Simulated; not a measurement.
# C: a stacking-fault curve, part 3 of 4

Aim: for C, slide the crystal rigidly across a (1 1 1) plane.

DFT LDA, scalar-relativistic, plane waves, PAW. Earlier steps stand in the parts before.

### 10 At f = 0.667

input.yaml

```yaml
crystal:
  lattice:
    - [1.7834, -1.7834, 0.0]
    - [1.7834, 0.0, -1.7834]
    - [9.51158556, 5.94460722, 5.94460722]
  atoms:
    - { symbol: C, position: [0.48607986, 0.48607986, 0.2708666667] }
    - { symbol: C, position: [-0.06947014, -0.06947014, 0.1042] }
    - { symbol: C, position: [0.04162986, 0.04162986, 0.4375333333] }
    - { symbol: C, position: [0.15272986, 0.15272986, 0.7708666667] }
    - { symbol: C, position: [0.59717986, 0.59717986, 0.6042] }
    - { symbol: C, position: [-0.29172014, -0.29172014, 0.9375333333] }
    - { symbol: C, position: [0.40274236, 0.40274236, 0.3958666667] }
    - { symbol: C, position: [0.84719236, 0.84719236, 0.2292] }
    - { symbol: C, position: [-0.04170764, -0.04170764, 0.5625333333] }
    - { symbol: C, position: [0.06939236, 0.06939236, 0.8958666667] }
    - { symbol: C, position: [-0.48615764, -0.48615764, 0.7292] }
    - { symbol: C, position: [0.29164236, 0.29164236, 0.0625333333] }
basis:
  ecutwfc: 420
kpoints:
  mp_grid: { grid: [10, 10, 2] }
hamiltonian:
  xc: lda
scf:
  occupations: { method: gaussian, width: 0.05 }
output:
  forces: true
  stress: true
  eigenvalues: true
```

Command:

```sh
$ dft run input.yaml --threads 2 --pin off --max-ram 5120MiB --backend cpu --events-out ev --progress --plain --runs-dir out
```

The log of the run (excerpt; [...] marks lines left out):

```text
[...]
SCF converged after 9 iterations
Free energy (F): -2912.080060 eV
[...]
E sigma→0 (E₀):  -2912.079327 eV
Entropy (-TS):   -0.001466 eV (-0.122 meV/atom)
Fermi energy:    13.058364 eV
[...]
--- Forces (eV/Å), atoms counted from 1 ---
  atom   1  C     -0.06180958    -0.05741905    -0.05741905
  atom   2  C      0.06056186     0.06318038     0.06318038
  atom   3  C     -0.06652649    -0.06144571    -0.06144571
[...]
  atom   5  C     -0.07847776    -0.07330265    -0.07330265
  atom   6  C     -2.03460373    -2.03475159    -2.03475159
  atom   7  C      0.07847776     0.07330265     0.07330265
  atom   8  C      0.21185985     0.20806420     0.20806420
[...]
--- Stress (GPa, compression-positive) ---
      -12.374947       8.695754       8.695754
        8.695754     -12.367464       8.769471
        8.695754       8.769471     -12.367464
  P = ⅓ Tr σ = -12.3700 GPa (-123.700 kbar)
--- Band table (eV; the first three rows and the last of 62) ---
[...]
```

Run time: 2.6 s. Hardware: 2 threads of Intel Xeon 6975P-C (Granite Rapids), shared host; peak memory 0.45 GiB.

### 11 f = 0.833

input.yaml

```yaml
crystal:
  lattice:
    - [1.7834, -1.7834, 0.0]
    - [1.7834, 0.0, -1.7834]
    - [10.10581444, 5.64749278, 5.64749278]
  atoms:
    - { symbol: C, position: [0.4409534733, 0.4409534733, 0.2708666667] }
    - { symbol: C, position: [-0.08682986, -0.08682986, 0.1042] }
    - { symbol: C, position: [-0.0312631933, -0.0312631933, 0.4375333333] }
    - { symbol: C, position: [0.0243034733, 0.0243034733, 0.7708666667] }
    - { symbol: C, position: [0.49652014, 0.49652014, 0.6042] }
    - { symbol: C, position: [-0.4479131933, -0.4479131933, 0.9375333333] }
    - { symbol: C, position: [0.3367909733, 0.3367909733, 0.3958666667] }
    - { symbol: C, position: [0.80900764, 0.80900764, 0.2292] }
    - { symbol: C, position: [-0.1354256933, -0.1354256933, 0.5625333333] }
    - { symbol: C, position: [-0.0798590267, -0.0798590267, 0.8958666667] }
    - { symbol: C, position: [-0.60764236, -0.60764236, 0.7292] }
    - { symbol: C, position: [0.2812243067, 0.2812243067, 0.0625333333] }
basis:
  ecutwfc: 420
kpoints:
  mp_grid: { grid: [10, 10, 2] }
hamiltonian:
  xc: lda
scf:
  occupations: { method: gaussian, width: 0.05 }
output:
  forces: true
  stress: true
  eigenvalues: true
```

Command:

```sh
$ dft run input.yaml --threads 2 --pin off --max-ram 5120MiB --backend cpu --events-out ev --progress --plain --runs-dir out
```

The log of the run (excerpt; [...] marks lines left out):

```text
[...]
SCF converged after 6 iterations
Free energy (F): -2913.904109 eV
[...]
E sigma→0 (E₀):  -2913.904109 eV
Fermi energy:    13.860687 eV
[...]
--- Forces (eV/Å), atoms counted from 1 ---
  atom   1  C     -0.01992309     0.00710844     0.00710844
  atom   2  C     -0.15680909     0.31766724     0.31766724
  atom   3  C     -0.00673080     0.00139464     0.00139464
[...]
  atom   5  C     -0.04105972     0.01321448     0.01321448
  atom   6  C     -4.18306574     1.44355951     1.44355951
  atom   7  C      0.04105972    -0.01321448    -0.01321448
  atom   8  C      0.39732588    -0.06598599    -0.06598599
[...]
--- Stress (GPa, compression-positive) ---
        2.858242       9.602940       9.602940
        9.602939     -20.286007     -10.209657
        9.602939     -10.209657     -20.286007
  P = ⅓ Tr σ = -12.5713 GPa (-125.713 kbar)
--- Band table (eV; the first three rows and the last of 62) ---
[...]
```

Run time: 2.4 s. Hardware: 2 threads of Intel Xeon 6975P-C (Granite Rapids), shared host; peak memory 0.44 GiB.

### 12 Variant: occupations.method cold, occupations.width 0.1

Edit input.yaml of step 11 so:

```diff
@@ -25,6 +25,6 @@
 scf:
-  occupations: { method: gaussian, width: 0.05 }
+  occupations: { method: cold, width: 0.1 }
 output:
   forces: true
+  eigenvalues: true
   stress: true
-  eigenvalues: true
```

Command:

```sh
$ dft run input.yaml --threads 2 --pin off --max-ram 5120MiB --backend cpu --events-out ev --progress --plain --runs-dir out
```

The log of the run (excerpt; [...] marks lines left out):

```text
Warning: RAYON_NUM_THREADS=2 ignored (pool sized by the plan → 2); use --threads N
[...]
Pseudopotentials: kind: paw
Pseudopotential: C, paw, valence charge 4, recommended cutoff 420 eV (normal), C.paw
Functional definition: SPW92
[...]
Crystal: 12 atoms, lattice volume = 68.066 Å³
Basis set: ecut = 420 eV, 1347 PW (Γ)
Bands: 36, of which v1, the nominal top of the filled ones, is band 24 counted from 1 (23 counted from 0)
Symmetry: 4 space group operations
[...]
  atom   5  C     -0.04105957     0.01321477     0.01321477
  atom   6  C     -4.18306567     1.44355927     1.44355927
  atom   7  C      0.04105957    -0.01321477    -0.01321477
  atom   8  C      0.39732594    -0.06598555    -0.06598555
[...]
--- Stress (GPa, compression-positive) ---
        2.858241       9.602942       9.602942
        9.602942     -20.286008     -10.209657
        9.602942     -10.209657     -20.286008
  P = ⅓ Tr σ = -12.5713 GPa (-125.713 kbar)
--- Band table (eV; the first three rows and the last of 62) ---
[...]
```

Run time: 2.3 s. Hardware: 2 threads of Intel Xeon 6975P-C (Granite Rapids), shared host; peak memory 0.42 GiB.

| run | ending | energy change | pressure (GPa) | gap (eV) | force (eV/Å) | cycles | time |
| --- | --- | --- | --- | --- | --- | --- | --- |
| step 11 | converged | 0 | -12.6 | 0.75 | 4.65 | 6 | 2.4 s |
| variant | converged | 0.0 meV/atom (σ→0) | -12.6 | 0.75 | 4.65 | 6 | 2.3 s |

The changed input (smearing) leaves the energy the same to the digits printed.

### 13 Point f = 0.083

input.yaml

```yaml
crystal:
  lattice:
    - [1.7834, -1.7834, 0.0]
    - [1.7834, 0.0, -1.7834]
    - [7.43071444, 6.98504278, 6.98504278]
  atoms:
    - { symbol: C, position: [0.6441034733, 0.6441034733, 0.2708666667] }
    - { symbol: C, position: [-0.00867986, -0.00867986, 0.1042] }
    - { symbol: C, position: [0.2968868067, 0.2968868067, 0.4375333333] }
    - { symbol: C, position: [0.6024534733, 0.6024534733, 0.7708666667] }
    - { symbol: C, position: [0.94967014, 0.94967014, 0.6042] }
    - { symbol: C, position: [0.2552368067, 0.2552368067, 0.9375333333] }
    - { symbol: C, position: [0.6336909733, 0.6336909733, 0.3958666667] }
    - { symbol: C, position: [0.98090764, 0.98090764, 0.2292] }
    - { symbol: C, position: [0.2864743067, 0.2864743067, 0.5625333333] }
    - { symbol: C, position: [0.5920409733, 0.5920409733, 0.8958666667] }
    - { symbol: C, position: [-0.06074236, -0.06074236, 0.7292] }
    - { symbol: C, position: [0.3281243067, 0.3281243067, 0.0625333333] }
basis:
  ecutwfc: 420
kpoints:
  mp_grid: { grid: [10, 10, 2] }
hamiltonian:
  xc: lda
scf:
  occupations: { method: gaussian, width: 0.05 }
output:
  forces: true
  stress: true
  eigenvalues: true
```

Command:

```sh
$ dft run input.yaml --threads 2 --pin off --max-ram 5120MiB --backend cpu --events-out ev --progress --plain --runs-dir out
```

The log of the run (excerpt; [...] marks lines left out):

```text
Warning: RAYON_NUM_THREADS=2 ignored (pool sized by the plan → 2); use --threads N
[...]
Pseudopotentials: kind: paw
Pseudopotential: C, paw, valence charge 4, recommended cutoff 420 eV (normal), C.paw
Functional definition: SPW92
[...]
Crystal: 12 atoms, lattice volume = 68.066 Å³
Basis set: ecut = 420 eV, 1345 PW (Γ)
Bands: 36, of which v1, the nominal top of the filled ones, is band 24 counted from 1 (23 counted from 0)
Symmetry: 4 space group operations
[...]
  atom   5  C      0.02140851    -0.01384316    -0.01384316
  atom   6  C      2.08320723    -1.12485325    -1.12485325
  atom   7  C     -0.02140851     0.01384316     0.01384316
  atom   8  C     -0.21219075     0.15854763     0.15854763
[...]
--- Stress (GPa, compression-positive) ---
      -27.355413      -2.492350      -2.492350
       -2.492350      -5.923162       7.684897
       -2.492350       7.684897      -5.923162
  P = ⅓ Tr σ = -13.0672 GPa (-130.672 kbar)
--- Band table (eV; the first three rows and the last of 62) ---
[...]
```

Run time: 1.9 s. Hardware: 2 threads of Intel Xeon 6975P-C (Granite Rapids), shared host; peak memory 0.44 GiB.

### 14 Point f = 0.250

input.yaml

```yaml
crystal:
  lattice:
    - [1.7834, -1.7834, 0.0]
    - [1.7834, 0.0, -1.7834]
    - [8.0253, 6.68775, 6.68775]
  atoms:
    - { symbol: C, position: [0.59895, 0.59895, 0.2708666667] }
    - { symbol: C, position: [-0.02605, -0.02605, 0.1042] }
    - { symbol: C, position: [0.22395, 0.22395, 0.4375333333] }
    - { symbol: C, position: [0.47395, 0.47395, 0.7708666667] }
    - { symbol: C, position: [0.84895, 0.84895, 0.6042] }
    - { symbol: C, position: [0.09895, 0.09895, 0.9375333333] }
    - { symbol: C, position: [0.5677, 0.5677, 0.3958666667] }
    - { symbol: C, position: [0.9427, 0.9427, 0.2292] }
    - { symbol: C, position: [0.1927, 0.1927, 0.5625333333] }
    - { symbol: C, position: [0.4427, 0.4427, 0.8958666667] }
    - { symbol: C, position: [-0.1823, -0.1823, 0.7292] }
    - { symbol: C, position: [0.3177, 0.3177, 0.0625333333] }
basis:
  ecutwfc: 420
kpoints:
  mp_grid: { grid: [10, 10, 2] }
hamiltonian:
  xc: lda
scf:
  occupations: { method: gaussian, width: 0.05 }
output:
  forces: true
  stress: true
  eigenvalues: true
```

Command:

```sh
$ dft run input.yaml --threads 2 --pin off --max-ram 5120MiB --backend cpu --events-out ev --progress --plain --runs-dir out
```

The log of the run (excerpt; [...] marks lines left out):

```text
Warning: RAYON_NUM_THREADS=2 ignored (pool sized by the plan → 2); use --threads N
[...]
Pseudopotentials: kind: paw
Pseudopotential: C, paw, valence charge 4, recommended cutoff 420 eV (normal), C.paw
Functional definition: SPW92
[...]
Crystal: 12 atoms, lattice volume = 68.066 Å³
Basis set: ecut = 420 eV, 1343 PW (Γ)
Bands: 36, of which v1, the nominal top of the filled ones, is band 24 counted from 1 (23 counted from 0)
Symmetry: 4 space group operations
[...]
  atom   5  C      0.04796820    -0.04313001    -0.04313001
  atom   6  C      1.97054111    -4.00569698    -4.00569698
  atom   7  C     -0.04796820     0.04313001     0.04313001
  atom   8  C     -0.24278090     0.60287798     0.60287798
[...]
--- Stress (GPa, compression-positive) ---
      -41.646737       2.819810       2.819810
        2.819810       7.997012      21.625344
        2.819810      21.625344       7.997012
  P = ⅓ Tr σ = -8.5509 GPa (-85.509 kbar)
--- Band table (eV; the first three rows and the last of 62) ---
[...]
```

Wall time 2.1 s (2 threads of Intel Xeon 6975P-C (Granite Rapids), shared host); peak memory 0.44 GiB.

### 15 Changing settings: mixing.algorithm msr1, mixing.beta 0.3, mixing.ndim 2, accuracy medium, ecutwfc left out

Edit input.yaml of step 14 so:

```diff
@@ -18,4 +18,2 @@
     - { symbol: C, position: [0.3177, 0.3177, 0.0625333333] }
-basis:
-  ecutwfc: 420
 kpoints:
@@ -26,5 +24,7 @@
   occupations: { method: gaussian, width: 0.05 }
+  mixing: { algorithm: msr1, beta: 0.3, ndim: 2 }
 output:
   forces: true
+  eigenvalues: true
   stress: true
-  eigenvalues: true
+accuracy: medium
```

Command:

```sh
$ dft run input.yaml --threads 2 --pin off --max-ram 5120MiB --backend cpu --events-out ev --progress --plain --runs-dir out
```

The log of the run (excerpt; [...] marks lines left out):

```text
Warning: RAYON_NUM_THREADS=2 ignored (pool sized by the plan → 2); use --threads N
[...]
Pseudopotentials: kind: paw
Pseudopotential: C, paw, valence charge 4, recommended cutoff 420 eV (normal), C.paw
Functional definition: SPW92
[...]
Crystal: 12 atoms, lattice volume = 68.066 Å³
Basis set: ecut = 420 eV, 1343 PW (Γ)
Bands: 36, of which v1, the nominal top of the filled ones, is band 24 counted from 1 (23 counted from 0)
Symmetry: 4 space group operations
[...]
  atom   5  C      0.04793451    -0.04316064    -0.04316064
  atom   6  C      1.97065617    -4.00562064    -4.00562064
  atom   7  C     -0.04793451     0.04316064     0.04316064
  atom   8  C     -0.24274525     0.60291836     0.60291836
[...]
--- Stress (GPa, compression-positive) ---
      -41.646652       2.819915       2.819915
        2.819916       7.997412      21.625432
        2.819916      21.625432       7.997412
  P = ⅓ Tr σ = -8.5506 GPa (-85.506 kbar)
--- Band table (eV; the first three rows and the last of 62) ---
[...]
```

It took 2 s on 2 threads of Intel Xeon 6975P-C (Granite Rapids), shared host; peak memory 0.44 GiB.

| run | ending | energy change | pressure (GPa) | gap (eV) | force (eV/Å) | cycles | time |
| --- | --- | --- | --- | --- | --- | --- | --- |
| step 14 | converged | 0 | -8.6 | 0.74 | 6.00 | 6 | 2.1 s |
| variant | converged | 0.0 meV/atom | -8.6 | 0.74 | 6.00 | 7 | 2 s |

Same state: the changed mixing leaves the energy within 0.5 meV/atom. Cost: 7 SCF cycles against 6.

### 16 f = 0.417

input.yaml

```yaml
crystal:
  lattice:
    - [1.7834, -1.7834, 0.0]
    - [1.7834, 0.0, -1.7834]
    - [8.61988556, 6.39045722, 6.39045722]
  atoms:
    - { symbol: C, position: [0.5537965267, 0.5537965267, 0.2708666667] }
    - { symbol: C, position: [-0.04342014, -0.04342014, 0.1042] }
    - { symbol: C, position: [0.1510131933, 0.1510131933, 0.4375333333] }
    - { symbol: C, position: [0.3454465267, 0.3454465267, 0.7708666667] }
    - { symbol: C, position: [0.74822986, 0.74822986, 0.6042] }
    - { symbol: C, position: [-0.0573368067, -0.0573368067, 0.9375333333] }
    - { symbol: C, position: [0.5017090267, 0.5017090267, 0.3958666667] }
    - { symbol: C, position: [0.90449236, 0.90449236, 0.2292] }
    - { symbol: C, position: [0.0989256933, 0.0989256933, 0.5625333333] }
    - { symbol: C, position: [0.2933590267, 0.2933590267, 0.8958666667] }
    - { symbol: C, position: [-0.30385764, -0.30385764, 0.7292] }
    - { symbol: C, position: [0.3072756933, 0.3072756933, 0.0625333333] }
basis:
  ecutwfc: 420
kpoints:
  mp_grid: { grid: [10, 10, 2] }
hamiltonian:
  xc: lda
scf:
  occupations: { method: gaussian, width: 0.05 }
output:
  forces: true
  stress: true
  eigenvalues: true
```

Command:

```sh
$ dft run input.yaml --threads 2 --pin off --max-ram 5120MiB --backend cpu --events-out ev --progress --plain --runs-dir out
```

The log of the run (excerpt; [...] marks lines left out):

```text
[...]
SCF converged after 7 iterations
Free energy (F): -2910.900613 eV
[...]
E sigma→0 (E₀):  -2910.899952 eV
Entropy (-TS):   -0.001321 eV (-0.110 meV/atom)
Fermi energy:    13.667844 eV
[...]
--- Forces (eV/Å), atoms counted from 1 ---
  atom   1  C     -0.04805465    -0.08727124    -0.08727124
  atom   2  C      0.85652207    -0.23464087    -0.23464087
  atom   3  C     -0.04420338    -0.04183417    -0.04183417
[...]
  atom   5  C     -0.08692586    -0.04092944    -0.04092944
  atom   6  C     -4.01325909    -1.78040324    -1.78040324
  atom   7  C      0.08692586     0.04092944     0.04092944
  atom   8  C      0.88908978     0.21316838     0.21316838
[...]
--- Stress (GPa, compression-positive) ---
       14.871617      14.338199      14.338199
       14.338199     -19.181712       3.478940
       14.338199       3.478940     -19.181712
  P = ⅓ Tr σ = -7.8306 GPa (-78.306 kbar)
--- Band table (eV; the first three rows and the last of 62) ---
[...]
```

Run time: 2.2 s. Hardware: 2 threads of Intel Xeon 6975P-C (Granite Rapids), shared host; peak memory 0.44 GiB.

(Continued in part 4 of 4.)
